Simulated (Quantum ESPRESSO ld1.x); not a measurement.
# Ionisation of In: one atom, several choices of relativity

How much does the choice of relativity matter for taking an electron from In? Both In ([Kr] 4d10 5s2 5p1) and In⁺ ([Kr] 4d10 5s2) are run for each choice.

Method: Kohn-Sham, LDA (Slater exchange, Perdew-Zunger correlation), spin-unpolarised, spherical densities. Code: Quantum ESPRESSO ld1.x 7.5.

## (1) The system

```
element       : indium (Z = 49)
charge        : 0
electrons     : 49
configuration : [Kr] 4d10 5s2 5p1
ion           : In⁺, [Kr] 4d10 5s2
choices       : non-relativistic; scalar-relativistic; Dirac, 2j+1 shares; Dirac, low j first
```

## (2) non-relativistic: In

The input, ld1.in:

```fortran
 &input
    atom='In',
    iswitch=1,
    rel=0,
    dft='PZ',
    config='[Kr] 4d10 5s2 5p1',
    relpert=.true.,
    verbosity='high',
    prefix='ld1',
    max_out_wfc=37,
    file_charge='ld1.rho',
 /
```

Run with:

```console
> OMP_NUM_THREADS=1 ld1.x < ld1.in > ld1.out
```

## (3) non-relativistic: In⁺

ld1.in: that of step 2 with these lines changed.

```diff
@@ -5,3 +5,3 @@
     dft='PZ',
-    config='[Kr] 4d10 5s2 5p1',
+    config='[Kr] 4d10 5s2',
     relpert=.true.,
```

## (4) scalar-relativistic: In

The input, ld1.in:

```fortran
 &input
    atom='In',
    iswitch=1,
    rel=1,
    dft='PZ',
    config='[Kr] 4d10 5s2 5p1',
    verbosity='high',
    prefix='ld1',
    max_out_wfc=37,
    file_charge='ld1.rho',
 /
```

## (5) scalar-relativistic: In⁺

ld1.in: that of step 4 with these lines changed.

```diff
@@ -5,3 +5,3 @@
     dft='PZ',
-    config='[Kr] 4d10 5s2 5p1',
+    config='[Kr] 4d10 5s2',
     verbosity='high',
```

## (6) Dirac, 2j+1 shares: In

The input, ld1.in:

```fortran
 &input
    atom='In',
    iswitch=1,
    rel=2,
    dft='PZ',
    config='[Kr] 4d10 5s2 5p1',
    rel_dist='average',
    verbosity='high',
    lsmall=.true.,
    prefix='ld1',
    max_out_wfc=37,
    file_charge='ld1.rho',
 /
```

## (7) Dirac, 2j+1 shares: In⁺

ld1.in: that of step 6 with these lines changed.

```diff
@@ -5,3 +5,3 @@
     dft='PZ',
-    config='[Kr] 4d10 5s2 5p1',
+    config='[Kr] 4d10 5s2',
     rel_dist='average',
```

## (8) Dirac, low j first: In

ld1.in: that of step 7 with these lines changed.

```diff
@@ -5,4 +5,4 @@
     dft='PZ',
-    config='[Kr] 4d10 5s2',
-    rel_dist='average',
+    config='[Kr] 4d10 5s2 5p1',
+    rel_dist='energy',
     verbosity='high',
```

## (9) Dirac, low j first: In⁺

ld1.in: that of step 8 with these lines changed.

```diff
@@ -5,3 +5,3 @@
     dft='PZ',
-    config='[Kr] 4d10 5s2 5p1',
+    config='[Kr] 4d10 5s2',
     rel_dist='energy',
```

What does the calculation give? Wanted: for each run, relativity; E(In); Δ-SCF; −ε(HOMO); <r> HOMO; error.

The runs gave:

| relativity | E(In) (hartree) | Δ-SCF (eV) | −ε(HOMO) (eV) | <r> HOMO (bohr) | error (eV) | time, both runs |
| --- | --- | --- | --- | --- | --- | --- |
| non-relativistic | -5737.2874 | 5.656 | 2.776 | 3.684 | -0.13 | 1.2 s |
| scalar-relativistic | -5876.4459 | 5.594 | 2.703 | 3.674 | -0.19 | 1.4 s |
| Dirac, 2j+1 shares | -5878.02 | 5.606 | 2.605 | 3.733 | -0.18 | 1.6 s |
| Dirac, low j first | -5878.03 | 5.816 | 2.834 | 3.568 | +0.03 | 1.5 s |

What this shows: The NIST Atomic Spectra Database lists 5.786 eV (measured). Nearest is Dirac, low j first (+0.03 eV off), farthest scalar-relativistic (-0.19 eV). The ionisation energies span 0.22 eV, the total energies of In 3830 eV: most of the change in the total cancels in the difference. From the non-relativistic level to Dirac, low j first the 1s level goes from -26766 to -27703 eV and the ionisation energy moves by +0.16 eV. Spin polarisation and multiplet splitting of open shells are left out at every level.

**Sources of the measured values.**

From NIST Atomic Spectra Database: ionisation energy of In 5.78636 eV.

Timing: 8 timed runs behind this needed 0.62 to 0.81 s of wall time each (median 0.73 s), on one thread of Intel Xeon at 2.6 GHz. The hosts were shared, so the times are rough.
